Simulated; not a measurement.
**CrGe3: one candidate of a structure search**

The task: take a trial cell of CrGe3 to zero force and stress.

Program: an electronic-structure code. Level of theory: DFT PBE, scalar-relativistic, plane waves, PAW. These are calculated values, not measurements.

## Step 1: The system as given

The structure is cubic, space group Im-3m (No. 229). The conventional cell has a = 5.034 Å, b = 5.034 Å, c = 5.034 Å, α = 90.00°, β = 90.00°, γ = 90.00°. Cr (site symmetry m-3m) has 6 Ge at 2.52 Å as nearest neighbours. Ge (site symmetry 4/mmm) has 2 Cr at 2.52 Å and 4 Ge at 2.52 Å as nearest neighbours.

Coordinates:

```
CELL_PARAMETERS angstrom
-2.51718 2.51718 2.51718
2.51718 -2.51718 2.51718
2.51718 2.51718 -2.51718
ATOMIC_POSITIONS crystal
Cr 0.00000 0.00000 0.00000
Ge 0.50000 0.50000 0.00000
Ge 0.50000 0.00000 0.50000
Ge 0.00000 0.50000 0.50000
```

A structure generator made this guess: species swapped into a database cell of AgTe3 (Im-3m, No. 229), with Cr on the Ag sites and Ge on the Te sites. Its size is a rough estimate.

## Step 2: The guess as it stands, on a coarse mesh

input.yaml reads:

```yaml
crystal:
  lattice:
    - [-2.51718152, 2.51718152, 2.51718152]
    - [2.51718152, -2.51718152, 2.51718152]
    - [2.51718152, 2.51718152, -2.51718152]
  atoms:
    - { symbol: Cr, position: [0.0, 0.0, 0.0], spin: 3.0 }
    - { symbol: Ge, position: [0.5, 0.5, 0.0] }
    - { symbol: Ge, position: [0.5, 0.0, 0.5] }
    - { symbol: Ge, position: [0.0, 0.5, 0.5] }
basis:
  ecutwfc: 420
kpoints:
  mp_grid: { grid: [6, 6, 6] }
hamiltonian:
  xc: pbe
scf:
  occupations: { method: gaussian, width: 0.1 }
  lower_state_search: "off"
output:
  forces: true
  stress: true
  eigenvalues: true
  populations: true
magnetization:
  spin_polarized: true
```

On the command line:

```
$ dft run input.yaml --threads 1 --pin off --max-ram 2560MiB --backend cpu --events-out ev --progress --plain --runs-dir out
```

Output, shortened:

```text
Warning: RAYON_NUM_THREADS=1 ignored (pool sized by the plan → 1); use --threads N
[...]
Pseudopotentials: kind: paw
Pseudopotential: Cr, paw, valence charge 14, recommended cutoff 420 eV (normal), Cr.paw
Pseudopotential: Ge, paw, valence charge 14, recommended cutoff 420 eV (normal), Ge.paw
Functional definition: PBE
[...]
Crystal: 4 atoms, lattice volume = 63.797 Å³
Basis set: ecut = 420 eV, 1253 PW (Γ), exchange–correlation on 60×60×60 points (8 copies of the dense FFT grid, shifted against one another)
Bands: 36, of which v1, the nominal top of the filled ones, is band 28 counted from 1 (27 counted from 0)
Symmetry: 48 space group operations
Space group: Im-3m (ITA 229), of the structure as read, at distance tolerance 4.0e-5 Å
Magnetic group: BNS 229.140 (UNI 1642), of the structure as read, at distance tolerance 4.0e-5 Å
k-points: 16 of 216
[...]
Starting moments: Σ|m| = 3 μB on 1 of 4 sites
[...]
SCF iter   1: F=—  HF=-16262.155263 eV  |F-HF|=—  |Δ(HF+E_count)|=         —  Δρ=1.21e-1 (↑1.21e-1 ↓4.31e-2)  dr2=2.10e1  dr2_m=1.06e0  M=1.687 μB ∫|m|=1.966 μB  β_m=0.30  ethr=3.10e-3  ⟨swp⟩=4.8  Hψ=3762  notcnv=0
[...]
spin=Collinear: Kerker preconditioning applied to the charge; magnetization (m = ρ↑ − ρ↓) channel mixes plain (no charge-response kernel on spin).
[...]
spin-set hold released at iteration 3 (the charge has settled, or the pull on large starting moments outlasts its swing): the magnetisation degrees of freedom join the quasi-Newton model from the next iteration; the mixer history was flushed
[...]
SCF iter  12: F=-16260.295949 eV  HF=-16260.295949 eV  |F-HF|=4.74e-9  |Δ(HF+E_count)|=   6.73e-9  Δρ=3.37e-6 (↑3.37e-6 ↓1.04e-6)  dr2=8.69e-9  dr2_m=1.91e-9  M=2.743 μB ∫|m|=2.999 μB  ethr=1.79e-10  ⟨swp⟩=8.3  Hψ=4313  notcnv=0
[...]
SCF converged after 12 iterations
Magnetization: 2.7434 μB (29.3717 up, 26.6283 down)
Absolute magnetization: 2.9961 μB (∫|ρ↑−ρ↓|, with the PAW one-centre terms)
Spin contamination: 0.2158 ħ² per cell (⟨S²⟩ above its minimum at these occupations)
Per-site moments (μB) at R_I (Å): [(2.548832806350655, 1.038337377), (-0.026275552251238902, 1.038337377), (-0.026275552251239186, 1.038337377), (-0.026275552251238867, 1.038337377)]
Free energy (F): -16260.295949 eV
[...]
E sigma→0 (E₀):  -16260.286990 eV
Entropy (-TS):   -0.017918 eV (-4.480 meV/atom)
Fermi energy:    13.309383 eV
[...]
--- Forces (eV/Å), atoms counted from 1 ---
  atom   1  Cr    -0.00000000     0.00000000    -0.00000000
  atom   2  Ge     0.00000000     0.00000000     0.00000000
  atom   3  Ge     0.00000000     0.00000000     0.00000000
  atom   4  Ge     0.00000000    -0.00000000     0.00000000
[...]
--- Stress (GPa, compression-positive) ---
       17.557179       0.000000      -0.000000
       -0.000000      17.557179       0.000000
        0.000000      -0.000000      17.557179
  P = ⅓ Tr σ = 17.5572 GPa (175.572 kbar)
--- Band table (eV; the first three rows and the last of 32) ---
[...]
--- Löwdin populations: 4 sites ---
  site symbol       q [e]    m [muB]
     0     Cr     13.4887     2.9308
     1     Ge     14.1235    -0.0641
     2     Ge     14.1235    -0.0641
     3     Ge     14.1235    -0.0641
  spilling = 0.002511 (of n_electrons = 56.000000)
```

Wall time 11 s (1 thread of Intel Xeon at 2.50GHz (Skylake/Cascade Lake), shared host); peak memory 0.4 GiB.

By site:

| atom | moment in the atom's sphere (μB) | Löwdin electrons |
| --- | --- | --- |
| Cr1 | 2.55 | 13.49 |
| Ge2 | -0.03 | 14.12 |
| Ge3 | -0.03 | 14.12 |
| Ge4 | -0.03 | 14.12 |

From the probe: pressure 17.6 GPa, largest force 0.00 eV/Å, gap on this mesh none (metal). A guess like this is first relaxed loosely on the coarse mesh.

## Step 3: A loose first relaxation

input.yaml, as its differences from that of step 2:

```diff
@@ -26 +26,6 @@
   spin_polarized: true
+relax:
+  adjacent_minimum: "off"
+  f_tol: 0.04
+  max_steps: 70
+  cell: { stress_tol: 0.4 }
```

On the command line:

```
$ dft run input.yaml --threads 1 --pin off --max-ram 2560MiB --backend cpu --events-out ev --progress --plain --runs-dir out
```

Output:

```text
Warning: RAYON_NUM_THREADS=1 ignored (pool sized by the plan → 1); use --threads N
Engine: dft, x86_64-unknown-linux-gnu
Pseudopotentials: kind: paw
Pseudopotential: Cr, paw, valence charge 14, recommended cutoff 420 eV (normal), Cr.paw
Pseudopotential: Ge, paw, valence charge 14, recommended cutoff 420 eV (normal), Ge.paw
Functional definition: PBE
  parameter kappa = 0.804
  parameter beta = 0.06672455060314922
  exchange = pbe_x(kappa = kappa, mu = beta*pi^2/3)
  correlation = pbe_c(beta = beta)
Crystal: 4 atoms, lattice volume = 63.797 Å³
Basis set: ecut = 420 eV, 1253 PW (Γ), exchange–correlation on 60×60×60 points (8 copies of the dense FFT grid, shifted against one another)
Bands: 36, of which v1, the nominal top of the filled ones, is band 28 counted from 1 (27 counted from 0)
Symmetry: 48 space group operations
Space group: Im-3m (ITA 229), of the structure as read, at distance tolerance 4.0e-5 Å
Magnetic group: BNS 229.140 (UNI 1642), of the structure as read, at distance tolerance 4.0e-5 Å
k-points: 16 of 216
Non-local potential: Cr, projectors of the file, l = 0: 3, l = 1: 2, l = 2: 3, l = 3: 1
Non-local potential: Ge, projectors of the file, l = 0: 2, l = 1: 2, l = 2: 3, l = 3: 1
PAW form: soft (Blöchl's): semilocal exchange-correlation on the pseudo side does not see the compensation charge
PAW one-centre angular grid: Cr, 590 points (default); XC on 64 Gauss nodes
PAW one-centre angular grid: Ge, 590 points (default); XC on 64 Gauss nodes
Initial density: superposition of atomic densities (chi_scale 0.1, normalization cell)
Starting moments: Σ|m| = 3 μB on 1 of 4 sites
Initial wavefunctions: pseudopotential atomic-orbital guess
Functional: x = pbe(κ = 0.804, μ = 0.2195149727645171), c = pbe(β = 0.06672455060314922)
SCF iter   1: F=—  HF=-16262.155263 eV  |F-HF|=—  |Δ(HF+E_count)|=         —  Δρ=1.21e-1 (↑1.21e-1 ↓4.31e-2)  dr2=2.10e1  dr2_m=1.06e0  M=1.687 μB ∫|m|=1.966 μB  β_m=0.30  ethr=3.10e-3  ⟨swp⟩=4.8  Hψ=3762  notcnv=0
preconditioner: auto → Kerker (q_TF=auto, 2.670 Å⁻¹)  [metal: Δε(μ)=0.034 eV  Ē_g=20.981 eV  σ=0.100 eV  W_gap=0.19  n_scr=18 (ndim 8)  ℏωp=32.2 eV  f_vac=0.000  D(μ)=3.33/eV (n_scr^D=42)]
spin=Collinear: Kerker preconditioning applied to the charge; magnetization (m = ρ↑ − ρ↓) channel mixes plain (no charge-response kernel on spin).
SCF iter   2: F=—  HF=-16260.449688 eV  |F-HF|=—  |Δ(HF+E_count)|=    1.71e0  Δρ=4.45e-2 (↑4.45e-2 ↓1.76e-2)  dr2=1.91e0  dr2_m=1.86e-1  M=2.929 μB ∫|m|=3.094 μB  β_m=0.30  ethr=3.10e-3  ⟨swp⟩=3.1  Hψ=2591  notcnv=0  defer=78
SCF iter   3: F=—  HF=-16260.260310 eV  |F-HF|=—  |Δ(HF+E_count)|=   1.89e-1  Δρ=1.23e-2 (↑1.06e-2 ↓1.23e-2)  dr2=1.79e-1  dr2_m=1.84e-2  M=2.781 μB ∫|m|=2.936 μB  β_m=0.30  ethr=3.10e-3  ⟨swp⟩=2.0  Hψ=1537  notcnv=0  defer=70
Mixer restart at iter 3: flushing history
spin-set hold released at iteration 3 (the charge has settled, or the pull on large starting moments outlasts its swing): the magnetisation degrees of freedom join the quasi-Newton model from the next iteration; the mixer history was flushed
SCF iter   4: F=—  HF=-16260.265054 eV  |F-HF|=—  |Δ(HF+E_count)|=   4.74e-3  Δρ=9.17e-3 (↑9.17e-3 ↓9.14e-3)  dr2=7.62e-2  dr2_m=1.65e-2  M=2.803 μB ∫|m|=2.971 μB  β_m=0.65  ethr=3.20e-4  ⟨swp⟩=2.0  Hψ=1333  notcnv=0  defer=70
SCF iter   5: F=—  HF=-16260.296429 eV  |F-HF|=—  |Δ(HF+E_count)|=   3.14e-2  Δρ=7.82e-3 (↑7.82e-3 ↓4.81e-3)  dr2=9.42e-2  dr2_m=4.60e-3  M=2.722 μB ∫|m|=2.941 μB  β_m=0.61  ethr=1.36e-4  ⟨swp⟩=2.0  Hψ=2130  notcnv=0  defer=70
SCF iter   6: F=—  HF=-16260.296846 eV  |F-HF|=—  |Δ(HF+E_count)|=   4.17e-4  Δρ=4.06e-3 (↑4.06e-3 ↓1.17e-3)  dr2=1.97e-2  dr2_m=1.69e-3  M=2.785 μB ∫|m|=3.017 μB  β_m=0.65  ethr=1.36e-4  ⟨swp⟩=2.0  Hψ=1421  notcnv=0  defer=70
SCF iter   7: F=—  HF=-16260.295964 eV  |F-HF|=—  |Δ(HF+E_count)|=   8.82e-4  Δρ=9.06e-4 (↑9.06e-4 ↓3.74e-4)  dr2=1.11e-3  dr2_m=7.30e-5  M=2.762 μB ∫|m|=3.007 μB  β_m=0.58  ethr=3.52e-5  ⟨swp⟩=1.2  Hψ=1194  notcnv=0  defer=70
SCF iter   8: F=—  HF=-16260.295909 eV  |F-HF|=—  |Δ(HF+E_count)|=   5.48e-5  Δρ=3.54e-4 (↑3.54e-4 ↓1.37e-4)  dr2=6.54e-5  dr2_m=2.14e-5  M=2.751 μB ∫|m|=3.002 μB  β_m=0.79  ethr=1.98e-6  ⟨swp⟩=2.9  Hψ=1972  notcnv=0  defer=70
SCF iter   9: F=—  HF=-16260.295952 eV  |F-HF|=—  |Δ(HF+E_count)|=   4.28e-5  Δρ=3.90e-4 (↑3.90e-4 ↓8.38e-5)  dr2=1.25e-4  dr2_m=2.12e-5  M=2.746 μB ∫|m|=3.000 μB  β_m=0.79  ethr=1.17e-7  ⟨swp⟩=1.8  Hψ=1410  notcnv=0  defer=70
SCF iter  10: F=—  HF=-16260.295949 eV  |F-HF|=—  |Δ(HF+E_count)|=   3.38e-6  Δρ=9.76e-5 (↑9.76e-5 ↓3.05e-5)  dr2=4.82e-6  dr2_m=2.03e-6  M=2.745 μB ∫|m|=3.000 μB  β_m=0.90  ethr=1.17e-7  ⟨swp⟩=1.9  Hψ=1187  notcnv=0  defer=70
SCF iter  11: F=—  HF=-16260.295949 eV  |F-HF|=—  |Δ(HF+E_count)|=   6.73e-7  Δρ=2.50e-5 (↑2.50e-5 ↓3.85e-6)  dr2=3.82e-7  dr2_m=1.08e-7  M=2.744 μB ∫|m|=2.999 μB  β_m=0.95  ethr=8.61e-9  ⟨swp⟩=2.0  Hψ=1573  notcnv=0  defer=70
SCF iter  12: F=-16260.295949 eV  HF=-16260.295949 eV  |F-HF|=4.74e-9  |Δ(HF+E_count)|=   6.73e-9  Δρ=3.37e-6 (↑3.37e-6 ↓1.04e-6)  dr2=8.69e-9  dr2_m=1.91e-9  M=2.743 μB ∫|m|=2.999 μB  ethr=1.79e-10  ⟨swp⟩=8.3  Hψ=4313  notcnv=0
SCF 1 converged in 12 iterations: F = -16260.295949 eV  dr2 = 8.69e-9
relax step   1: F+E_penalty+E_count = -16260.29594946 eV  Δ(F+E_penalty+E_count) = +0.000e0 eV  max|allowed force component| = 1.357e-29 eV/Å  Δτ_max = 0.0000 Å  P = +17.557 GPa  Ω = 63.797 Å³  (12 SCF iters, dr2 threshold 1.00e-7 eV, accepted)
[... 21 lines left out ...]
relax step   2: F+E_penalty+E_count = -16260.80399539 eV  Δ(F+E_penalty+E_count) = -5.080e-1 eV  max|allowed force component| = 5.441e-29 eV/Å  Δτ_max = 0.0000 Å  P = +2.077 GPa  Ω = 72.881 Å³  energy of the carried Pulay correction = -2.551e-3 eV  (10 SCF iters, dr2 threshold 4.00e-7 eV, accepted)
[... 12 lines left out ...]
relax step   3: F+E_penalty+E_count = -16260.81458969 eV  Δ(F+E_penalty+E_count) = -1.059e-2 eV  max|allowed force component| = 1.994e-29 eV/Å  Δτ_max = 0.0000 Å  P = +0.425 GPa  Ω = 74.299 Å³  energy of the carried Pulay correction = -2.919e-3 eV  (6 SCF iters, dr2 threshold 4.00e-7 eV, accepted)
[... 10 lines left out ...]
relax step   4: F+E_penalty+E_count = -16260.81500611 eV  Δ(F+E_penalty+E_count) = -4.164e-4 eV  max|allowed force component| = 1.512e-29 eV/Å  Δτ_max = 0.0000 Å  P = -0.001 GPa  Ω = 74.689 Å³  energy of the carried Pulay correction = -3.019e-3 eV  (5 SCF iters, dr2 threshold 4.00e-7 eV, accepted)
[... 15 lines left out ...]
relax step   5: F+E_penalty+E_count = -16260.82241317 eV  Δ(F+E_penalty+E_count) = -7.407e-3 eV  max|allowed force component| = 1.193e-29 eV/Å  Δτ_max = 0.0000 Å  P = +0.221 GPa  Ω = 74.689 Å³  stress off target by 2.21e-1 GPa  SCF on the basis re-selected at this cell (its energy is not comparable with the rows above)  (9 SCF iters)
basis re-selected at this cell: Δ(F+E_penalty+E_count) = -7.407e-3 eV, ΔP = +0.222 GPa vs the last step (what re-selecting the basis moved, of the pressure what is left beyond the Pulay correction that the steps carried, after the strain that the cell walked since its last selection, with what the two solves' SCF thresholds leave and, on support functions, any second-order correction that the steps lacked; it is no measure of the basis error at this ecutwfc). The dense FFT grid was sized anew with the basis: this SCF ran on 32×32×32 points, the steps before it on 30×30×30, so part of this shift can come from that change (see relax.cell in the input reference). This SCF's stress stands 2.21e-1 GPa from its target on what of the cell is left free (relax.cell.stress_tol is 4.00e-1 GPa) and its largest allowed force component is 1.19e-29 eV/Å (relax.f_tol is 4.00e-2 eV/Å): within both
SCF converged after 9 iterations
Magnetization: 3.0404 μB (29.5202 up, 26.4798 down)
Absolute magnetization: 3.4152 μB (∫|ρ↑−ρ↓|, with the PAW one-centre terms)
Spin contamination: 0.2906 ħ² per cell (⟨S²⟩ above its minimum at these occupations)
Per-site moments (μB) at R_I (Å): [(2.934161311760968, 1.094351493622254), (-0.038927267019692034, 1.094351493622254), (-0.03892726701969206, 1.094351493622254), (-0.03892726701969203, 1.094351493622254)]
Free energy (F): -16260.822413 eV
Harris-Foulkes:  -16260.822413 eV  (|F-HF|=1.89e-10)
Internal energy: -16260.813366 eV  (E = F + TS)
E sigma→0 (E₀):  -16260.817890 eV
Entropy (-TS):   -0.009047 eV (-2.262 meV/atom)
Fermi energy:    10.790626 eV
--- Per-component energies (eV) ---
  E_band       = -592.664060
  E_kinetic    = 673.622265
  E_local      = -8170.633757  (includes V_loc(G=0)·N_el)
  E_nonlocal   = 1333.678656
  E_hartree    = 3556.212543
  E_xc         = -364.531029
  E_vxc        = -369.267423  (∫ρ·V_xc dr)
  E_paw        = -7252.320397  (= ΣΔE_a)
  E_vpaw       = -1172.490920  (= ΣTr[D̂ρ^β])
  E_aug_tail   = 0.001014  (compensation charges beyond the density's cutoff)
  E_ewald      = -6036.842662
  E_smearing   = -0.009047  (= −TS)
  E_closure    = -0.000000  (closes the sum)
  Σ components = -16260.822413   (vs F -16260.822413, Δ=0.00e0)
--- Forces (eV/Å), atoms counted from 1 ---
  atom   1  Cr    -0.00000000     0.00000000    -0.00000000
  atom   2  Ge     0.00000000    -0.00000000     0.00000000
  atom   3  Ge     0.00000000     0.00000000     0.00000000
  atom   4  Ge     0.00000000    -0.00000000    -0.00000000
  max |Σ_I F_I| component: 4.33e-29 eV/Å
--- Stress (GPa, compression-positive) ---
        0.221133      -0.000000       0.000000
        0.000000       0.221133       0.000000
       -0.000000       0.000000       0.221133
  P = ⅓ Tr σ = 0.2211 GPa (2.211 kbar)
--- Band table (eV; the first three rows and the last of 32) ---
  k-point 0 ↑: bands = ["-61.6359", "-33.0069", "-33.0069", "-33.0069", "-13.7115", "-13.7115", "-13.5935", "-13.5935", "-13.5935", "-13.5193", "-13.4489", "-13.4489", "-13.4489", "-13.4384", "-13.4384", "-13.4384", "-13.3957", "-13.3957", "-13.3918", "-1.3176", "5.6535", "5.6535", "8.2985", "8.2985", "8.2985", "9.2589", "9.2589", "9.2589", "10.6525", "10.6525", "10.6525", "10.8946", "10.8946", "14.0931", "15.9472", "15.9472"]
[... 3 lines left out ...]
--- Relaxed structure (4 steps of the walk, 4 accepted, 1 SCFs on fresh bases) ---
  F+E_penalty+E_count = -16260.82241317 eV   max|allowed force component| = 1.193e-29 eV/Å   (the final SCF, on the basis selected at the relaxed cell)
  cell:  # Å, volume = 74.6893 Å³
    - [-2.6529733178721306, 2.6529733178721306, 2.6529733178721306]
    - [2.6529733178721306, -2.6529733178721306, 2.6529733178721306]
    - [2.6529733178721306, 2.6529733178721306, -2.6529733178721306]
  atoms:
    - { symbol: Cr, position: [3.9849669351845865e-36, -5.30000602375077e-35, -3.068424540049281e-35] }
    - { symbol: Ge, position: [0.5, 0.5, 2.586701744222701e-34] }
    - { symbol: Ge, position: [0.5, -2.543268162157473e-36, 0.5] }
    - { symbol: Ge, position: [5.92068958974571e-35, 0.5, 0.5] }
--- Löwdin populations: 4 sites ---
  site symbol       q [e]    m [muB]
     0     Cr     13.4047     3.3077
     1     Ge     14.1552    -0.0910
     2     Ge     14.1552    -0.0910
     3     Ge     14.1552    -0.0910
  spilling = 0.002318 (of n_electrons = 56.000000)
```

Wall time 44 s (1 thread of Intel Xeon at 2.50GHz (Skylake/Cascade Lake), shared host); peak memory 0.43 GiB.

Step by step:

```csv
step,E - E(step 1) (eV/cell),largest force component (eV/Å),pressure (GPa),volume (Å³)
1,0.0000,0.0000,17.56,63.80
2,-0.5080,0.0000,2.08,72.88
3,-0.5186,0.0000,0.43,74.30
4,-0.5191,0.0000,0.00,74.69
5,-0.5265,0.0000,0.22,74.69
```

Step 1 is the start. Step 5 repeats the geometry before it on a plane-wave basis chosen anew for that cell, so its energy need not be comparable with the rows above.

Lengths and angles in the start's conventional setting:

|  | before | after | change |
| --- | --- | --- | --- |
| a (Å) | 5.034 | 5.306 | +5.4 % |
| b (Å) | 5.034 | 5.306 | +5.4 % |
| c (Å) | 5.034 | 5.306 | +5.4 % |
| volume (Å³/atom) | 15.95 | 18.67 | +17.1 % |
| shortest distance (Å) | 2.517 | 2.653 | +5.4 % |
| space group (0.01 Å) | Im-3m | Im-3m | same |

Forces and stress were held to the start's 48 operations: a distortion of lower symmetry was not tested.

Per atom:

| atom | moment in the atom's sphere (μB) | Löwdin electrons |
| --- | --- | --- |
| Cr1 | 2.93 | 13.40 |
| Ge2 | -0.04 | 14.16 |
| Ge3 | -0.04 | 14.16 |
| Ge4 | -0.04 | 14.16 |

(Continued in part 2 of 2.)
